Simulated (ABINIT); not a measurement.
# HfB (Fm-3m) in ABINIT: settings compared

One crystal, HfB, is run at these levels: PBE, LDA; tasks: band structure.

Everything below comes from runs of ABINIT 10.8.3 (patched build). Logs are shortened: lines on timing, memory, paths and dates and some standing lists are left out, and cuts for length are marked. The log counts tension as positive stress, the text compression.

## Step 1: The structure

Symmetry: Fm-3m, No. 225, cubic system. The conventional cell has a = 4.620 Å, b = 4.620 Å, c = 4.620 Å, α = 90.00°, β = 90.00°, γ = 90.00°. Hf (site symmetry m-3m) has 6 B at 2.31 Å as nearest neighbours. Around B (site symmetry m-3m) lie 6 Hf at 2.31 Å.

## Step 2: Band structure, PBE

Contents of run.abi:

```
# Datasets: ground state, then fixed potential
ndtset 2

# Pseudopotentials
pp_dirpath "./"
pseudos "Hf.GGA_PBE-JTH.xml, B.GGA_PBE-JTH.xml"

# Structure
acell 3*1.0
rprim
     0.0000000000     4.3652673479     4.3652673479
     4.3652673479     0.0000000000     4.3652673479
     4.3652673479     4.3652673479     0.0000000000
ntypat 2
znucl 72 5
natom 2
typat 1 2
xred
     0.5000000000     0.5000000000     0.5000000000
     0.0000000000     0.0000000000     0.0000000000

# Plane-wave basis
ecut 23.0
pawecutdg 45.0
pawxcdev 0

# Exchange and correlation
ixc 11

# Bands and occupations
occopt 3
tsmear 0.05 eV

# SCF cycle
nstep 100

# Output
iomode 3
prtwf 0
prteig 0
prtebands 0
enunit 1
prtden1 1

# Dataset 1
kptopt1 1
ngkpt1 10 10 10
nshiftk1 1
shiftk1 0.0 0.0 0.0
nband1 12
tolvrs1 1.0e-9

# Dataset 2: bands along G-X-W-K-G-L-U-W-L-K
iscf2 -2
getden2 1
nband2 18
nbdbuf2 4
tolwfr2 1.0e-11
kptopt2 -9
ndivsm2 5
prteig2 1
kptbounds2
     0.0000000000     0.0000000000     0.0000000000
     0.5000000000     0.0000000000     0.5000000000
     0.5000000000     0.2500000000     0.7500000000
     0.3750000000     0.3750000000     0.7500000000
     0.0000000000     0.0000000000     0.0000000000
     0.5000000000     0.5000000000     0.5000000000
     0.6250000000     0.2500000000     0.6250000000
     0.5000000000     0.2500000000     0.7500000000
     0.5000000000     0.5000000000     0.5000000000
     0.3750000000     0.3750000000     0.7500000000
```

Potentials or basis: JTH PAW PBE v2.0.

On the command line:

```console
$ abinit run.abi > log 2>&1
```

run.abo:

```text
.Version 10.8.3 of ABINIT
 DATASET    1 : space group Fm -3 m (#225); Bravais cF (face-center cubic)
================================================================================
 Values of the parameters that define the memory need for DATASET  1.
     intxc =       0    ionmov =       0      iscf =      17    lmnmax =      18
     lnmax =       6     mgfft =      30  mpssoang =       3    mqgrid =    3001
     natom =       2  nloc_mem =       2    nspden =       1   nspinor =       1
    nsppol =       1      nsym =      48    n1xccc =       1    ntypat =       2
    occopt =       3   xclevel =       2
       mpw =         895          nfft =       27000          nkpt =          47
 PAW method is used; the additional fine FFT grid is defined by:
   mgfftf=        40    nfftf =     64000
================================================================================
================================================================================

 DATASET    2 : space group Fm -3 m (#225); Bravais cF (face-center cubic)
================================================================================
 Values of the parameters that define the memory need for DATASET  2.
     intxc =       0    ionmov =       0      iscf =      -2    lmnmax =      18
     lnmax =       6     mgfft =      30  mpssoang =       3    mqgrid =    3001
     natom =       2  nloc_mem =       2    nspden =       1   nspinor =       1
    nsppol =       1      nsym =      48    n1xccc =       1    ntypat =       2
    occopt =       3   xclevel =       2
       mpw =         899          nfft =       27000          nkpt =          87
 PAW method is used; the additional fine FFT grid is defined by:
   mgfftf=        40    nfftf =     64000
================================================================================
================================================================================

--------------------------------------------------------------------------------
------------- Echo of variables that govern the present computation ------------
--------------------------------------------------------------------------------
 -outvars: echo values of preprocessed input variables --------
            acell      1.0000000000E+00  1.0000000000E+00  1.0000000000E+00 Bohr
              amu      1.78490000E+02  1.08110000E+01
             ecut      2.30000000E+01 Hartree
           enunit           1
           getden1          0
           getden2          1
             iscf1         17
             iscf2         -2
                       outvar_i_n : Printing only first  50 k-points.
              ixc          11
           jdtset        1    2
                       outvar_i_n : Printing only first  50 k-points.
           kptopt1          1
           kptopt2         -9
         kptrlatt       10    0    0      0   10    0      0    0   10
          kptrlen1     6.17342029E+01
          kptrlen2     3.00000000E+01
            natom           2
            nband1         12
            nband2         18
           nbdbuf1          0
           nbdbuf2          4
           ndtset           2
           ndivsm1          0
           ndivsm2          5
            ngfft          30      30      30
          ngfftdg          40      40      40
             nkpt1         47
             nkpt2         87
            nstep         100
             nsym          48
           ntypat           2
           occopt           3
        pawecutdg      4.50000000E+01 Hartree
         pawxcdev           0
        prtebands           0
           prteig1          0
           prteig2          1
            prtwf           0
            rprim      0.0000000000E+00  4.3652673479E+00  4.3652673479E+00
                       4.3652673479E+00  0.0000000000E+00  4.3652673479E+00
                       4.3652673479E+00  4.3652673479E+00  0.0000000000E+00
           shiftk1     0.00000000E+00  0.00000000E+00  0.00000000E+00
           shiftk2     5.00000000E-01  5.00000000E-01  5.00000000E-01
          spgroup         225
           tolvrs1     1.00000000E-09
           tolvrs2     0.00000000E+00
           tolwfr1     0.00000000E+00
           tolwfr2     1.00000000E-11
           tsmear      1.83746611E-03 Hartree
            typat      1  2
[... 256 lines left out ...]
--------------------------------------------------------------------------------

================================================================================
 Non-SCF case, kpt    1 (  0.00000  0.00000  0.00000), residuals and eigenvalues=
  2.57E-12  6.34E-12  1.79E-12  4.21E-12  2.68E-12  4.52E-12  5.96E-12  6.22E-12
  3.28E-12  2.29E-12  1.49E-12  5.11E-12  2.42E-12  5.10E-12  3.48E-12  1.41E-06
  2.78E-05  3.64E-05
 -2.2168E+00 -1.0597E+00 -1.0597E+00 -1.0597E+00 -3.7231E-01  6.0527E-02
  6.0527E-02  6.0527E-02  1.2489E-01  1.2489E-01  1.2489E-01  1.3526E-01
  1.3526E-01  4.1037E-01  4.5694E-01  9.1950E-01  9.1952E-01  9.1954E-01
 Non-SCF case, kpt    2 (  0.03571  0.00000  0.03571), residuals and eigenvalues=
  3.59E-12  5.47E-12  3.64E-12  6.86E-12  4.43E-12  2.42E-12  5.22E-12  5.78E-12
  3.78E-12  3.56E-12  8.99E-12  7.18E-12  7.28E-12  6.57E-12  1.98E-12  8.87E-07
  5.71E-06  1.00E-05
[... 584 lines left out ...]
 Non-SCF case, kpt   86 (  0.38889  0.38889  0.72222), residuals and eigenvalues=
  3.99E-12  9.72E-12  5.08E-12  1.39E-12  4.53E-12  4.03E-12  5.19E-12  7.75E-12
  5.63E-12  7.08E-12  2.74E-12  5.77E-12  2.15E-12  3.35E-12  8.98E-12  1.60E-10
  3.81E-08  2.36E-05
 -2.2147E+00 -1.0796E+00 -1.0754E+00 -1.0664E+00 -2.2955E-01 -1.1194E-01
 -6.5474E-02 -1.9611E-02  1.0683E-01  2.2535E-01  2.7091E-01  3.5413E-01
  3.6958E-01  5.1236E-01  5.4947E-01  6.0424E-01  7.1191E-01  7.7897E-01
 Non-SCF case, kpt   87 (  0.37500  0.37500  0.75000), residuals and eigenvalues=
  5.34E-12  9.73E-12  4.25E-12  5.60E-12  3.26E-12  3.75E-12  8.65E-12  6.19E-12
  8.23E-12  1.79E-12  6.88E-12  5.54E-12  1.52E-12  5.42E-12  2.06E-12  9.99E-11
  3.85E-07  1.65E-07
 -2.2146E+00 -1.0800E+00 -1.0751E+00 -1.0669E+00 -2.3632E-01 -1.0002E-01
 -6.4412E-02 -1.0389E-02  9.3860E-02  2.3242E-01  2.7491E-01  3.4772E-01
  3.4906E-01  5.2720E-01  5.3900E-01  6.1473E-01  7.4305E-01  7.5413E-01

--- !ResultsGS
iteration_state: {dtset: 2, }
comment   : Summary of ground state results
lattice_vectors:
- [  0.0000000,   4.3652673,   4.3652673, ]
- [  4.3652673,   0.0000000,   4.3652673, ]
- [  4.3652673,   4.3652673,   0.0000000, ]
lattice_lengths: [   6.17342,    6.17342,    6.17342, ]
lattice_angles: [ 60.000,  60.000,  60.000, ] # degrees, (23, 13, 12)
lattice_volume:   1.6636522E+02
convergence: {deltae:  0.000E+00, res2:  0.000E+00, residm:  9.992E-12, diffor:  0.000E+00, }
etotal    :  -5.29161489E+01
entropy   :   0.00000000E+00
fermie    :  -2.13710987E-02
cartesian_stress_tensor: null
pressure_GPa: null
xred      :
- [  5.0000E-01,   5.0000E-01,   5.0000E-01, Hf]
- [  0.0000E+00,   0.0000E+00,   0.0000E+00,  B]
cartesian_forces: null
force_length_stats: {min: null, max: null, mean: null, }
...

 Integrated electronic density in atomic spheres:
 ------------------------------------------------
 Atom  Sphere_radius  Integrated_density
    1        2.41119          9.77431962
    2        1.70617          1.84329762

================================================================================

 ----iterations are completed or convergence reached----

 Mean square residual over all n,k,spin=   50.352E-13; max=  99.922E-13
 reduced coordinates (array xred) for    2 atoms
       0.500000000000      0.500000000000      0.500000000000
       0.000000000000      0.000000000000      0.000000000000

 cartesian coordinates (angstrom) at end:
    1      2.30999999844053     2.30999999844053     2.30999999844053
    2      0.00000000000000     0.00000000000000     0.00000000000000
 length scales=  1.000000000000  1.000000000000  1.000000000000 bohr
              =  0.529177210544  0.529177210544  0.529177210544 angstroms
 Eigenvalues (   eV  ) for nkpt=  87  k points:
 kpt#   1, nband= 18, wtk=  1.00000, kpt=  0.0000  0.0000  0.0000 (reduced coord)
 -60.32293  -28.83574  -28.83574  -28.83574  -10.13105    1.64703    1.64703    1.64703
   3.39849    3.39849    3.39849    3.68065    3.68065   11.16679   12.43388   25.02100
  25.02143   25.02203
 kpt#   2, nband= 18, wtk=  1.00000, kpt=  0.0357  0.0000  0.0357 (reduced coord)
 -60.32215  -28.84485  -28.83900  -28.83900  -10.08146    1.57138    1.57138    1.57897
   2.43965    3.54268    3.54268    3.70140    4.66690   11.29608   12.49309   24.33682
  24.33696   25.04035
 kpt#   3, nband= 18, wtk=  1.00000, kpt=  0.0714  0.0000  0.0714 (reduced coord)
 -60.31992  -28.87192  -28.84872  -28.84872   -9.93463    1.38665    1.40331    1.40331
   1.40378    3.76309    3.91329    3.91329    5.77853   11.67115   12.67368   23.19455
  23.19563   24.95275
 kpt#   4, nband= 18, wtk=  1.00000, kpt=  0.1071  0.0000  0.1071 (reduced coord)
 -60.31630  -28.91489  -28.86439  -28.86439   -9.69661    0.43557    1.09978    1.22715
   1.22715    3.86412    4.41746    4.41746    6.85464   12.25993   12.98261   22.02075
  22.02076   23.38969
 kpt#   5, nband= 18, wtk=  1.00000, kpt=  0.1429  0.0000  0.1429 (reduced coord)
[... 317 lines left out ...]
   3.84011    5.90558    6.86610   10.53439   11.15957   12.29263   15.51136   16.43624
  17.54109   22.88434
 kpt#  85, nband= 18, wtk=  1.00000, kpt=  0.4028  0.4028  0.6944 (reduced coord)
 -60.26567  -29.40058  -29.22748  -29.00213   -6.03510   -3.46390   -1.78764   -0.79165
   3.34746    5.99035    7.12660   10.03772   10.62563   13.15610   15.29985   16.37034
  18.43139   22.01701
 kpt#  86, nband= 18, wtk=  1.00000, kpt=  0.3889  0.3889  0.7222 (reduced coord)
 -60.26406  -29.37869  -29.26319  -29.01867   -6.24651   -3.04612   -1.78164   -0.53365
   2.90698    6.13197    7.37192    9.63636   10.05672   13.94196   14.95176   16.44234
  19.37215   21.19680
 kpt#  87, nband= 18, wtk=  1.00000, kpt=  0.3750  0.3750  0.7500 (reduced coord)
 -60.26311  -29.38952  -29.25557  -29.03268   -6.43050   -2.72169   -1.75274   -0.28271
   2.55407    6.32448    7.48078    9.46204    9.49831   14.34576   14.66704   16.72773
  20.21929   20.52096

== END DATASET(S) ==============================================================
================================================================================

 -outvars: echo values of variables after computation  --------
            acell      1.0000000000E+00  1.0000000000E+00  1.0000000000E+00 Bohr
           etotal1    -5.2916148939E+01
            fcart1    -0.0000000000E+00 -0.0000000000E+00 -0.0000000000E+00
                      -0.0000000000E+00 -0.0000000000E+00 -0.0000000000E+00
            rprim      0.0000000000E+00  4.3652673479E+00  4.3652673479E+00
                       4.3652673479E+00  0.0000000000E+00  4.3652673479E+00
                       4.3652673479E+00  4.3652673479E+00  0.0000000000E+00
           strten1    -1.0391788443E-03 -1.0391788443E-03 -1.0391788443E-03
                       0.0000000000E+00  0.0000000000E+00  0.0000000000E+00
           xangst      2.3099999984E+00  2.3099999984E+00  2.3099999984E+00
                       0.0000000000E+00  0.0000000000E+00  0.0000000000E+00
             xred      5.0000000000E-01  5.0000000000E-01  5.0000000000E-01
                       0.0000000000E+00  0.0000000000E+00  0.0000000000E+00
 Calculation completed.
```

Wall time 43 s (1 thread of Arm Neoverse V1, shared host); peak memory 0.13 GiB.

What came out:

```yaml
Free_energy: -1439.9218 eV
Pressure: 30.6 GPa
Band_gap_on_the_k_mesh: none (metal or under the smearing width)
Valence_electrons_inside_the_program's_atomic_spheres: Hf 9.77; B 1.84
```

Levels at the corners of the path, in eV from the Fermi level:
```tsv
point	band 6	band 7	band 8	band 9	band 10	band 11
Γ	2.23	2.23	2.23	3.98	3.98	3.98
X	-1.08	-0.90	2.38	2.38	6.29	7.95
W	-1.30	-1.30	-1.29	5.55	5.55	7.97
K	-2.14	-1.17	0.30	3.14	6.91	8.06
Γ	2.23	2.23	2.23	3.98	3.98	3.98
L	-4.05	-1.35	-1.35	6.58	6.58	7.63
U	-2.14	-1.17	0.30	3.14	6.91	8.06
W	-1.30	-1.30	-1.29	5.55	5.55	7.97
L	-4.05	-1.35	-1.35	6.58	6.58	7.63
K	-2.14	-1.17	0.30	3.14	6.91	8.06
```

Caveat: the pressure on the cell as given is tens of GPa; spin-orbit coupling is left out, which moves the levels of the heavy elements.

## Step 3: Band structure, LDA

Changes to run.abi since step 2:

```diff
@@ -24,6 +24,5 @@
 pawecutdg 45.0
-pawxcdev 0
 
 # Exchange and correlation
-ixc 11
+ixc 7
```

Potentials or basis: JTH PAW PBE v2.0.

On the command line:

```console
$ abinit run.abi > log 2>&1
```

Wall time 44 s (1 thread of Arm Neoverse V1, shared host); peak memory 0.11 GiB.

Results (log left out):

```yaml
Free_energy: -1446.8313 eV
Pressure: 19.3 GPa
Band_gap_on_the_k_mesh: none (metal or under the smearing width)
Valence_electrons_inside_the_program's_atomic_spheres: Hf 9.81; B 1.83
```

Levels at the corners of the path, in eV from the Fermi level:
```csv
point,band 4,band 5,band 6,band 7,band 8,band 9,band 10,band 11,band 12,band 13
Γ,-28.26,-9.43,2.15,2.15,2.15,4.01,4.01,4.01,4.20,4.20
X,-28.52,-6.60,-1.11,-0.82,2.43,2.43,6.22,7.82,7.82,9.35
W,-28.53,-5.50,-1.29,-1.26,-1.26,5.51,5.51,7.83,7.98,11.25
K,-28.46,-5.71,-2.12,-1.11,0.30,3.11,6.78,7.96,10.00,10.01
Γ,-28.26,-9.43,2.15,2.15,2.15,4.01,4.01,4.01,4.20,4.20
L,-28.34,-4.99,-3.85,-1.37,-1.37,6.45,6.45,7.51,8.65,14.17
U,-28.46,-5.71,-2.12,-1.11,0.30,3.11,6.78,7.96,10.00,10.01
W,-28.53,-5.50,-1.29,-1.26,-1.26,5.51,5.51,7.83,7.98,11.25
L,-28.34,-4.99,-3.85,-1.37,-1.37,6.45,6.45,7.51,8.65,14.17
K,-28.46,-5.71,-2.12,-1.11,0.30,3.11,6.78,7.96,10.00,10.01
```

Caveat: the PAW data sets were made with another functional, which shifts forces and pressure a little; spin-orbit coupling is left out, which moves the levels of the heavy elements.
